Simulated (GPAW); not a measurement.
# LaTl in GPAW: convergence with k mesh

Input of the first run (k mesh 2 × 2 × 2); the others differ in this setting and in those tied to it:

run.py

```python
from ase.dft.bandgap import bandgap
from ase.io import read, write
from ase.units import GPa
from gpaw import GPAW, PW

atoms = read('LaTl.xyz')

calc = GPAW(mode=PW(800),
            xc='PBE',
            kpts={'size': (2, 2, 2), 'gamma': True},
            occupations={'name': 'fermi-dirac', 'width': 0.05},
            nbands=25,
            convergence={'density': 1e-05, 'energy': 1e-05},
            maxiter=100,
            txt='gpaw.txt')
atoms.calc = calc
energy = atoms.get_potential_energy()
forces = atoms.get_forces()
stress = atoms.get_stress()
calc.write('gs.gpw')
write('result.traj', atoms)
print(f'Energy: {energy:.6f} eV')
print('Forces (eV/A):')
print(forces.round(4))
print('Stress (GPa):', (stress / GPa).round(3))
print('Fermi level:', round(calc.get_fermi_level(), 4), 'eV')
print(f'Gap: {bandgap(calc)[0]:.4f} eV, direct: {bandgap(calc, direct=True)[0]:.4f} eV')
```

Contents of LaTl.xyz:

```xyz
2
Lattice="3.9360000000 0.0000000000 0.0000000000 0.0000000000 3.9360000000 0.0000000000 0.0000000000 0.0000000000 3.9360000000" Properties=species:S:1:pos:R:3 pbc="T T T"
Tl     1.9680000000      1.9680000000      1.9680000000
La     0.0000000000      0.0000000000      0.0000000000
```

Potentials or basis: GPAW PAW data sets (gpaw-data 1.2.1), pw.

Run with:

```sh
$ OMP_NUM_THREADS=1 python run.py
```

Hardware: 1 thread of Arm Neoverse V2 (shared host).

Question: The values tried are 2 × 2 × 2, 3 × 3 × 3, 4 × 4 × 4, 5 × 5 × 5, 6 × 6 × 6, 8 × 8 × 8, 9 × 9 × 9, loosest first. From which on does the pressure stay within 0.1 GPa of the tightest run that finished?

Answer: From 5 × 5 × 5 on.

| k mesh | energy less the tightest run, at zero smearing (meV/atom) | pressure (GPa) | gap on the mesh (eV) | SCF cycles | CPU time (s) | peak memory (GiB) |
| --- | --- | --- | --- | --- | --- | --- |
| 2 × 2 × 2 | -132.41 | 1.87 | 0.000 | 10 | 7.9 | 0.19 |
| 3 × 3 × 3 | -14.20 | 2.11 | 0.173 | 10 | 7.7 | 0.19 |
| 4 × 4 × 4 | 38.35 | 2.40 | 0.000 | 10 | 14 | 0.2 |
| 5 × 5 × 5 | -0.42 | 2.23 | 0.000 | 10 | 14 | 0.2 |
| 6 × 6 × 6 | 7.64 | 2.16 | 0.000 | 10 | 25 | 0.21 |
| 8 × 8 × 8 | 0.77 | 2.07 | 0.000 | 10 | 41 | 0.25 |
| 9 × 9 × 9 | 0.00 | 2.16 | 0.000 | 10 | 42 | 0.25 |

Against the tightest run, the energy stays within 1 meV/atom from 8 × 8 × 8 on; the gap on the mesh stays within 0.01 eV from 4 × 4 × 4 on. Meshes of other sizes hit other points, so gaps and Fermi surfaces needn't settle smoothly. The tightest run that finished is the yardstick and may itself not be fully converged.

Caveat, for the tightest run too: one-centre terms of the f shell are cut off. The run has no spin-orbit coupling, so splittings on La, Tl are missing.
